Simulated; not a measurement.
**C4H13AlSi: a spread of methods and bases**

How do the results and run time of C4H13AlSi respond when the settings are drawn wide?

Program: an electronic-structure code, Gaussian basis. Level of theory: the settings change from run to run. These are calculated values, not measurements.

1 further run of the same task is left out (it didn't finish). Runs told in other sessions of the task aren't counted.

## Step 1: The relaxed structure

An earlier PBE0-D4 in a triple-zeta def2 set relaxation fixed the geometry.

19 atoms, charge 0, spin multiplicity 1.

Atoms are counted from 1 here; the program's logs count them from 0.

Bond lengths: C1–Si2 1.877 Å, C1–H7 1.094 Å, C1–H8 1.093 Å, C1–H9 1.094 Å, Si2–C3 1.877 Å, Si2–C4 1.877 Å, Si2–C5 1.870 Å, C3–H10 1.094 Å, C3–H11 1.093 Å, C3–H12 1.093 Å, C4–H13 1.094 Å, C4–H14 1.094 Å, C4–H15 1.093 Å, C5–Al6 1.948 Å, C5–H16 1.099 Å, C5–H17 1.099 Å, Al6–H18 1.592 Å, Al6–H19 1.591 Å. Angles: Si2–C1–H7 111.2°, Si2–C1–H8 111.1°, Si2–C1–H9 111.2°, H7–C1–H8 107.5°, H7–C1–H9 108.0°, H8–C1–H9 107.6°, C1–Si2–C3 109.1°, C1–Si2–C4 109.4°, C1–Si2–C5 109.1°, C3–Si2–C4 109.1°, C3–Si2–C5 111.0°, C4–Si2–C5 109.1°, Si2–C3–H10 111.3°, Si2–C3–H11 111.1°, Si2–C3–H12 111.1°, H10–C3–H11 107.8°, H10–C3–H12 107.8°, H11–C3–H12 107.7° and more.

## Step 2: wB97X-V/cc-pVTZ

Options: multiplicity 3, density fitting with cc-pVTZ-jkfit, a point charge of -1.00 e beside it.

in.yaml

```yaml
crystal:
  periodic: [false, false, false]
  atoms:
    - {symbol: C, position_ang: [-0.734187, -1.751509, -0.091425]}
    - {symbol: Si, position_ang: [0.356282, -0.225655, -0.166919]}
    - {symbol: C, position_ang: [2.156359, -0.755807, -0.130844]}
    - {symbol: C, position_ang: [0.021340, 0.701664, -1.763943]}
    - {symbol: C, position_ang: [-0.044126, 0.886155, 1.282187]}
    - {symbol: Al, position_ang: [-1.878311, 1.530016, 1.407600]}
    - {symbol: H, position_ang: [-0.581289, -2.301786, 0.841480]}
    - {symbol: H, position_ang: [-0.513701, -2.434029, -0.916687]}
    - {symbol: H, position_ang: [-1.793095, -1.485277, -0.157258]}
    - {symbol: H, position_ang: [2.396236, -1.405516, -0.977366]}
    - {symbol: H, position_ang: [2.822048, 0.110519, -0.175363]}
    - {symbol: H, position_ang: [2.386130, -1.304157, 0.786855]}
    - {symbol: H, position_ang: [0.624665, 1.611869, -1.827281]}
    - {symbol: H, position_ang: [-1.031438, 0.987881, -1.842270]}
    - {symbol: H, position_ang: [0.261726, 0.085495, -2.634604]}
    - {symbol: H, position_ang: [0.612608, 1.767676, 1.267866]}
    - {symbol: H, position_ang: [0.189774, 0.371691, 2.224950]}
    - {symbol: H, position_ang: [-2.967967, 1.141478, 0.314318]}
    - {symbol: H, position_ang: [-2.324852, 2.464690, 2.615103]}
basis:
  gaussian: {orbitals: cc-pVTZ, fitting: {mean_field: cc-pVTZ-jkfit}, point_charges: [{charge: -1.00, position_ang: [5.639, -0.877, -0.285]}]}
magnetization: {spin_polarized: true, initial_magnetization: 2}
hamiltonian: {xc: {name: wB97X-V}}
output: {forces: true}
```

Run with:

```sh
> dft run in.yaml --threads 4 --pin off --events-out ev --progress --plain --max-ram 11315MiB
```

Standard output:

```text
Functional definition: wB97X-V
  name "wB97X-V"
  cite "Mardirossian & Head-Gordon, Phys. Chem. Chem. Phys. 16, 9904 (2014) doi:10.1039/C3CP54374A"
  cite "Becke, J. Chem. Phys. 107, 8554 (1997) doi:10.1063/1.475007"
  cite "Vydrov & Van Voorhis, J. Chem. Phys. 133, 244103 (2010) doi:10.1063/1.3521275"
  parameter omega = 0.3/bohr
  parameter cx = 0.167
  parameter cx1 = 0.603
  parameter cx2 = 1.194
  parameter css0 = 0.556
  parameter css1 = -0.257
  parameter cos0 = 1.219
  parameter cos1 = -1.850
  parameter b = 6.0
  parameter c = 0.01
  exchange = spin_sum(e_x_unif_sr(omega)*poly(b97_u_x, 1 - cx, cx1, cx2)) + cx*exact_x_sr(omega) + exact_x_lr(omega)
  correlation = spin_sum(e_c_pw_same_spin*poly(b97_u_same, css0, css1))
      + integral(e_c_pw_opposite_spin*poly(b97_u_opposite, cos0, cos1)) + vv10(b, c)
948 factors; integrals over basis functions are off by at most 7.4e-1 eV
948 factors; integrals over basis functions are off by at most 1.0e-6 eV
mean field evaluation 1: about -18822.5048 eV, gradient 3.9e1 eV
mean field evaluation 2: about -18826.3181 eV, gradient 2.7e1 eV
mean field evaluation 4: about -18829.7366 eV, gradient 2.2e0 eV
mean field evaluation 8: about -18829.8695 eV, gradient 4.2e-1 eV
mean field evaluation 16: about -18829.8938 eV, gradient 1.4e-2 eV
mean field evaluation 32: about -18829.6607 eV, gradient 1.2e0 eV
mean field -18829.89384817 eV, -691.9858355597 hartree, gradient 4.8e-5 eV, S^2 2.008471; 2 other end points of the search recorded, 0 dependent functions left out
the calculation of the forces begins
reference -18829.89384700 eV, -691.9858355167 hartree; 33, 31 occupied and 337, 339 virtual orbitals, 948 factors
Total energy: -18829.89384700 eV, -691.9858355167 hartree
Atom 0 at    -0.734187    -1.751509    -0.091425 Å, force    -0.180670    -0.010443     0.095606 eV/Å
Atom 1 at     0.356282    -0.225655    -0.166919 Å, force    -1.022560    -0.960833    -1.915741 eV/Å
Atom 2 at     2.156359    -0.755807    -0.130844 Å, force     0.458567     0.562224     1.007635 eV/Å
Atom 3 at     0.021340     0.701664    -1.763943 Å, force    -0.119062     0.149166     0.002320 eV/Å
Atom 4 at    -0.044126     0.886155     1.282187 Å, force     3.756727    -0.383153     1.094801 eV/Å
Atom 5 at    -1.878311     1.530016     1.407600 Å, force    -3.127700     0.626541    -0.427280 eV/Å
Atom 6 at    -0.581289    -2.301786     0.841480 Å, force    -0.010689    -0.016951     0.022422 eV/Å
Atom 7 at    -0.513701    -2.434029    -0.916687 Å, force     0.105614     0.028469    -0.034530 eV/Å
Atom 8 at    -1.793095    -1.485277    -0.157258 Å, force    -0.000825     0.016133     0.041576 eV/Å
Atom 9 at     2.396236    -1.405516    -0.977366 Å, force    -0.311044     0.080538    -0.111847 eV/Å
Atom 10 at     2.822048     0.110519    -0.175363 Å, force     0.210198    -0.206917    -0.006744 eV/Å
Atom 11 at     2.386130    -1.304157     0.786855 Å, force     0.131498     0.037635    -0.073396 eV/Å
Atom 12 at     0.624665     1.611869    -1.827281 Å, force     0.010867     0.011367    -0.008249 eV/Å
Atom 13 at    -1.031438     0.987881    -1.842270 Å, force    -0.003245     0.025448     0.035316 eV/Å
Atom 14 at     0.261726     0.085495    -2.634604 Å, force     0.076916    -0.072069     0.042012 eV/Å
Atom 15 at     0.612608     1.767676     1.267866 Å, force    -0.275694     0.152642     0.040455 eV/Å
Atom 16 at     0.189774     0.371691     2.224950 Å, force    -0.301117     0.103058     0.079124 eV/Å
Atom 17 at    -2.967967     1.141478     0.314318 Å, force     0.278667    -0.212293    -0.205814 eV/Å
Atom 18 at    -2.324852     2.464690     2.615103 Å, force     0.618003     0.030553     0.315428 eV/Å
Dipole moment:     1.780719    -0.692740    -0.363575 e Å
```

It took 50 s on 4 threads of Arm Neoverse V2, shared host; peak memory 2.3 GiB.

Largest force 3.932 eV/Å, dipole 9.34 D, ⟨S²⟩ 2.008.

## Step 3: B2PLYP/x2c-TZVPPall

Set apart from the defaults: atoms shaken by 0.03 Å, the search for lower states set to off.

in.yaml

```yaml
crystal:
  periodic: [false, false, false]
  atoms:
    - {symbol: C, position_ang: [-0.735863, -1.732082, -0.059033]}
    - {symbol: Si, position_ang: [0.358824, -0.191918, -0.146475]}
    - {symbol: C, position_ang: [2.160450, -0.761280, -0.163603]}
    - {symbol: C, position_ang: [0.023903, 0.690836, -1.747525]}
    - {symbol: C, position_ang: [-0.042078, 0.832462, 1.270838]}
    - {symbol: Al, position_ang: [-1.872372, 1.489118, 1.390384]}
    - {symbol: H, position_ang: [-0.561673, -2.338546, 0.809507]}
    - {symbol: H, position_ang: [-0.508246, -2.441780, -0.927876]}
    - {symbol: H, position_ang: [-1.762745, -1.492484, -0.089552]}
    - {symbol: H, position_ang: [2.372895, -1.384575, -0.983752]}
    - {symbol: H, position_ang: [2.842544, 0.119685, -0.174215]}
    - {symbol: H, position_ang: [2.407064, -1.286875, 0.804529]}
    - {symbol: H, position_ang: [0.593050, 1.612833, -1.823244]}
    - {symbol: H, position_ang: [-1.029482, 0.975512, -1.818357]}
    - {symbol: H, position_ang: [0.250248, 0.058688, -2.649587]}
    - {symbol: H, position_ang: [0.623917, 1.798633, 1.283368]}
    - {symbol: H, position_ang: [0.155095, 0.369324, 2.201705]}
    - {symbol: H, position_ang: [-2.945311, 1.106629, 0.315964]}
    - {symbol: H, position_ang: [-2.382964, 2.431318, 2.599128]}
basis:
  gaussian: {orbitals: x2c-TZVPPall}
hamiltonian: {xc: {name: B2PLYP}}
scf: {lower_state_search: off}
output: {forces: true}
```

Launched as before.

Standard output:

```text
Functional definition: B2PLYP
  name "B2PLYP"
  cite "Grimme, J. Chem. Phys. 124, 034108 (2006) doi:10.1063/1.2148954"
  cite "Becke, Phys. Rev. A 38, 3098 (1988) doi:10.1103/PhysRevA.38.3098"
  cite "Lee, Yang & Parr, Phys. Rev. B 37, 785 (1988) doi:10.1103/PhysRevB.37.785"
  parameter a = 0.53
  parameter c = 0.27
  exchange = (1 - a)*b88_x + a*exact_x
  correlation = (1 - c)*lyp_c + c*(mp2_os + mp2_ss)
these checks for a lower state are left out or cut short: starts, cluster_reference, orbital_swaps, neighbouring_geometries, increment
2202 factors; integrals over basis functions are off by at most 1.2e-3 eV
mean field evaluation 1: about -18836.6077 eV, gradient 7.2e1 eV
mean field evaluation 2: about -18836.7382 eV, gradient 7.2e1 eV
mean field evaluation 4: about -18848.4438 eV, gradient 4.9e0 eV
mean field evaluation 8: about -18848.5234 eV, gradient 3.5e-1 eV
mean field evaluation 16: about -18848.5238 eV, gradient 1.0e-4 eV
mean field -18848.52377151 eV, -692.6704726148 hartree, gradient 7.3e-6 eV, S^2 0.000000; 0 other end points of the search recorded, 0 dependent functions left out
14 core orbitals not correlated: weight in the atoms' cores, before any rotation towards them, 1.000 or more for the frozen orbitals, at most 0.000 for the correlated occupied ones
reference -18848.52401526 eV, -692.6704815724 hartree; 18, 18 occupied and 358, 358 virtual orbitals, 2202 factors
second order -30.54278281 eV of doubles, -0.00000000 eV of singles
the calculation of the forces begins
Total energy: -18856.77056662 eV, -692.9735367450 hartree
Relativity: scalar
Atom 0 at    -0.735863    -1.732082    -0.059033 Å, force     1.526844    -1.068266    -1.578020 eV/Å
Atom 1 at     0.358824    -0.191918    -0.146475 Å, force     0.549807    -1.637259    -0.884786 eV/Å
Atom 2 at     2.160450    -0.761280    -0.163603 Å, force     0.248183     1.170566     2.316811 eV/Å
Atom 3 at     0.023903     0.690836    -1.747525 Å, force    -0.262935    -0.242271    -1.004578 eV/Å
Atom 4 at    -0.042078     0.832462     1.270838 Å, force     0.498488     3.256383     0.102650 eV/Å
Atom 5 at    -1.872372     1.489118     1.390384 Å, force    -0.291162     0.373820     0.425852 eV/Å
Atom 6 at    -0.561673    -2.338546     0.809507 Å, force     0.159154    -0.144543     0.653935 eV/Å
Atom 7 at    -0.508246    -2.441780    -0.927876 Å, force    -0.380017     1.043696     0.955630 eV/Å
Atom 8 at    -1.762745    -1.492484    -0.089552 Å, force    -1.265693     0.260148    -0.139068 eV/Å
Atom 9 at     2.372895    -1.384575    -0.983752 Å, force     0.369697    -0.836157    -0.987051 eV/Å
Atom 10 at     2.842544     0.119685    -0.174215 Å, force    -0.407265    -0.540676    -0.196194 eV/Å
Atom 11 at     2.407064    -1.286875     0.804529 Å, force    -0.271365     0.296479    -1.042774 eV/Å
Atom 12 at     0.593050     1.612833    -1.823244 Å, force     0.199540     0.083213    -0.085985 eV/Å
Atom 13 at    -1.029482     0.975512    -1.818357 Å, force     0.016245    -0.066272    -0.042197 eV/Å
Atom 14 at     0.250248     0.058688    -2.649587 Å, force    -0.128344     0.572426     0.887968 eV/Å
Atom 15 at     0.623917     1.798633     1.283368 Å, force    -1.061713    -1.546453    -0.018104 eV/Å
Atom 16 at     0.155095     0.369324     2.201705 Å, force     0.359702    -0.664330     1.087842 eV/Å
Atom 17 at    -2.945311     1.106629     0.315964 Å, force    -0.106521    -0.050580    -0.162343 eV/Å
Atom 18 at    -2.382964     2.431318     2.599128 Å, force     0.247356    -0.259926    -0.289587 eV/Å
Dipole moment:     0.143338     0.020474     0.042821 e Å
Checks for a lower state left out: starts, cluster_reference, orbital_swaps, neighbouring_geometries, increment
```

It took 44 s on 4 threads of Arm Neoverse V2, shared host; peak memory 1.8 GiB.

Largest force 3.296 eV/Å, dipole 0.73 D.

## Step 4: BHLYP/cc-pVTZ-DK

Set apart from the defaults: charge -1, multiplicity 2, atoms shaken by 0.15 Å, D3(BJ) dispersion.

in.yaml

```yaml
crystal:
  periodic: [false, false, false]
  atoms:
    - {symbol: C, position_ang: [-0.939742, -1.703284, -0.160244]}
    - {symbol: Si, position_ang: [0.360444, -0.408885, -0.300263]}
    - {symbol: C, position_ang: [2.409881, -0.825322, 0.051202]}
    - {symbol: C, position_ang: [0.011249, 0.644129, -1.669204]}
    - {symbol: C, position_ang: [-0.118243, 0.742197, 1.329138]}
    - {symbol: Al, position_ang: [-1.834874, 1.481444, 1.430398]}
    - {symbol: H, position_ang: [-0.566008, -2.122497, 0.968932]}
    - {symbol: H, position_ang: [-0.689207, -2.538413, -0.767390]}
    - {symbol: H, position_ang: [-1.807612, -1.513610, -0.001646]}
    - {symbol: H, position_ang: [2.480353, -1.418050, -0.819347]}
    - {symbol: H, position_ang: [2.931597, 0.188360, -0.113877]}
    - {symbol: H, position_ang: [2.644051, -1.341821, 0.684787]}
    - {symbol: H, position_ang: [0.586224, 1.447983, -1.946867]}
    - {symbol: H, position_ang: [-1.136449, 1.096338, -2.045654]}
    - {symbol: H, position_ang: [0.295479, 0.112747, -2.888664]}
    - {symbol: H, position_ang: [0.321924, 1.616458, 1.412144]}
    - {symbol: H, position_ang: [0.185223, 0.627451, 2.142584]}
    - {symbol: H, position_ang: [-3.054100, 1.291101, 0.230838]}
    - {symbol: H, position_ang: [-2.536954, 2.526530, 2.533651]}
basis:
  gaussian: {orbitals: cc-pVTZ-DK}
total_charge: -1
magnetization: {spin_polarized: true, initial_magnetization: 1}
hamiltonian: {xc: {name: BHLYP}, dispersion: d3bj}
output: {forces: true}
```

Same command.

Standard output:

```text
Functional definition: BHLYP
  name "BHLYP"
  cite "Becke, J. Chem. Phys. 98, 1372 (1993) doi:10.1063/1.464304"
  cite "Becke, Phys. Rev. A 38, 3098 (1988) doi:10.1103/PhysRevA.38.3098"
  cite "Lee, Yang & Parr, Phys. Rev. B 37, 785 (1988) doi:10.1103/PhysRevB.37.785"
  parameter a = 0.5
  exchange = (1 - a)*b88_x + a*exact_x
  correlation = lyp_c
2166 factors; their error is unknown
mean field evaluation 1: about -18845.1909 eV, gradient 4.8e1 eV
mean field evaluation 2: about -18847.1441 eV, gradient 4.2e1 eV
mean field evaluation 4: about -18855.8010 eV, gradient 2.0e0 eV
mean field evaluation 8: about -18855.8318 eV, gradient 1.6e-1 eV
mean field evaluation 16: about -18856.0255 eV, gradient 3.3e-3 eV
mean field -18856.02549657 eV, -692.9461559258 hartree, gradient 5.8e-5 eV, S^2 0.754948; 2 other end points of the search recorded, 0 dependent functions left out
the calculation of the forces begins
reference -18856.02574472 eV, -692.9461650450 hartree; 33, 32 occupied and 337, 338 virtual orbitals, 2166 factors
Total energy: -18856.68940366 eV, -692.9705540612 hartree
Relativity: scalar
Atom 0 at    -0.939742    -1.703284    -0.160244 Å, force    12.619632    -4.438993     2.326959 eV/Å
Atom 1 at     0.360444    -0.408885    -0.300263 Å, force     0.435912     2.002515     6.287554 eV/Å
Atom 2 at     2.409881    -0.825322     0.051202 Å, force    -6.704565    11.326935   -14.119248 eV/Å
Atom 3 at     0.011249     0.644129    -1.669204 Å, force    -3.235366     0.189099    -8.267129 eV/Å
Atom 4 at    -0.118243     0.742197     1.329138 Å, force    -4.262785    -1.846704   -12.953988 eV/Å
Atom 5 at    -1.834874     1.481444     1.430398 Å, force    -3.963496     0.840263    -0.421987 eV/Å
Atom 6 at    -0.566008    -2.122497     0.968932 Å, force    -1.050144     0.920636    -2.843610 eV/Å
Atom 7 at    -0.689207    -2.538413    -0.767390 Å, force    -0.595035    -0.695915    -0.724614 eV/Å
Atom 8 at    -1.807612    -1.513610    -0.001646 Å, force   -10.230489     2.688855     1.117240 eV/Å
Atom 9 at     2.480353    -1.418050    -0.819347 Å, force     1.079914    -0.428041    -1.333785 eV/Å
Atom 10 at     2.931597     0.188360    -0.113877 Å, force    -0.817948    -2.038477     0.593453 eV/Å
Atom 11 at     2.644051    -1.341821     0.684787 Å, force     4.179803    -9.094204    13.021196 eV/Å
Atom 12 at     0.586224     1.447983    -1.946867 Å, force     1.546745     2.108883     0.613507 eV/Å
Atom 13 at    -1.136449     1.096338    -2.045654 Å, force     3.193379    -1.839612     2.145972 eV/Å
Atom 14 at     0.295479     0.112747    -2.888664 Å, force    -0.812965     0.516429     3.419856 eV/Å
Atom 15 at     0.321924     1.616458     1.412144 Å, force     2.699321     5.035963    -1.879692 eV/Å
Atom 16 at     0.185223     0.627451     2.142584 Å, force     4.234042    -4.727624    12.746690 eV/Å
Atom 17 at    -3.054100     1.291101     0.230838 Å, force     0.901345    -0.103861     0.463822 eV/Å
Atom 18 at    -2.536954     2.526530     2.533651 Å, force     0.782700    -0.416148    -0.192196 eV/Å
Dipole moment:     1.923963    -1.332104    -1.129990 e Å
```

Wall time 28 s (4 threads of Arm Neoverse V2, shared host); peak memory 2 GiB.

Largest force 19.303 eV/Å, ⟨S²⟩ 0.755.

## Step 5: SVWN5/6-31G*

Set apart from the defaults: multiplicity 3, density fitting with def2-universal-jkfit, a point charge of 1.00 e beside it.

in.yaml

```yaml
crystal:
  periodic: [false, false, false]
  atoms:
    - {symbol: C, position_ang: [-0.734187, -1.751509, -0.091425]}
    - {symbol: Si, position_ang: [0.356282, -0.225655, -0.166919]}
    - {symbol: C, position_ang: [2.156359, -0.755807, -0.130844]}
    - {symbol: C, position_ang: [0.021340, 0.701664, -1.763943]}
    - {symbol: C, position_ang: [-0.044126, 0.886155, 1.282187]}
    - {symbol: Al, position_ang: [-1.878311, 1.530016, 1.407600]}
    - {symbol: H, position_ang: [-0.581289, -2.301786, 0.841480]}
    - {symbol: H, position_ang: [-0.513701, -2.434029, -0.916687]}
    - {symbol: H, position_ang: [-1.793095, -1.485277, -0.157258]}
    - {symbol: H, position_ang: [2.396236, -1.405516, -0.977366]}
    - {symbol: H, position_ang: [2.822048, 0.110519, -0.175363]}
    - {symbol: H, position_ang: [2.386130, -1.304157, 0.786855]}
    - {symbol: H, position_ang: [0.624665, 1.611869, -1.827281]}
    - {symbol: H, position_ang: [-1.031438, 0.987881, -1.842270]}
    - {symbol: H, position_ang: [0.261726, 0.085495, -2.634604]}
    - {symbol: H, position_ang: [0.612608, 1.767676, 1.267866]}
    - {symbol: H, position_ang: [0.189774, 0.371691, 2.224950]}
    - {symbol: H, position_ang: [-2.967967, 1.141478, 0.314318]}
    - {symbol: H, position_ang: [-2.324852, 2.464690, 2.615103]}
basis:
  gaussian: {orbitals: "6-31G*", fitting: {mean_field: def2-universal-jkfit}, point_charges: [{charge: 1.00, position_ang: [5.643, -0.972, 0.985]}]}
magnetization: {spin_polarized: true, initial_magnetization: 2}
hamiltonian: {xc: {name: SVWN5}}
```

Same command.

Standard output:

```text
Functional definition: SVWN5
  name "SVWN5"
  cite "Dirac, Proc. Camb. Phil. Soc. 26, 376 (1930) doi:10.1017/S0305004100016108"
  cite "Slater, Phys. Rev. 81, 385 (1951) doi:10.1103/PhysRev.81.385"
  cite "Vosko, Wilk & Nusair, Can. J. Phys. 58, 1200 (1980) doi:10.1139/p80-159"
  exchange = slater_x
  correlation = vwn5_c
790 factors; integrals over basis functions are off by at most 9.2e-2 eV
mean field evaluation 1: about -18703.5204 eV, gradient 7.1e1 eV
mean field evaluation 2: about -18646.6307 eV, gradient 1.1e2 eV
mean field evaluation 4: about -18725.0416 eV, gradient 1.9e1 eV
mean field evaluation 8: about -18727.5209 eV, gradient 5.6e0 eV
mean field evaluation 16: about -18727.8798 eV, gradient 2.0e-1 eV
mean field evaluation 32: about -18725.0171 eV, gradient 1.1e1 eV
mean field evaluation 64: about -18727.6994 eV, gradient 1.8e-3 eV
mean field -18727.88016796 eV, -688.2369019594 hartree, gradient 6.9e-6 eV, S^2 2.001719; 8 other end points of the search recorded, 0 dependent functions left out
reference -18727.88021318 eV, -688.2369036210 hartree; 33, 31 occupied and 91, 93 virtual orbitals, 790 factors
Total energy: -18727.88021318 eV, -688.2369036210 hartree
```

It took 4.8 s on 4 threads of Arm Neoverse V2, shared host.

⟨S²⟩ 2.002.

(Continued in part 2 of 2.)
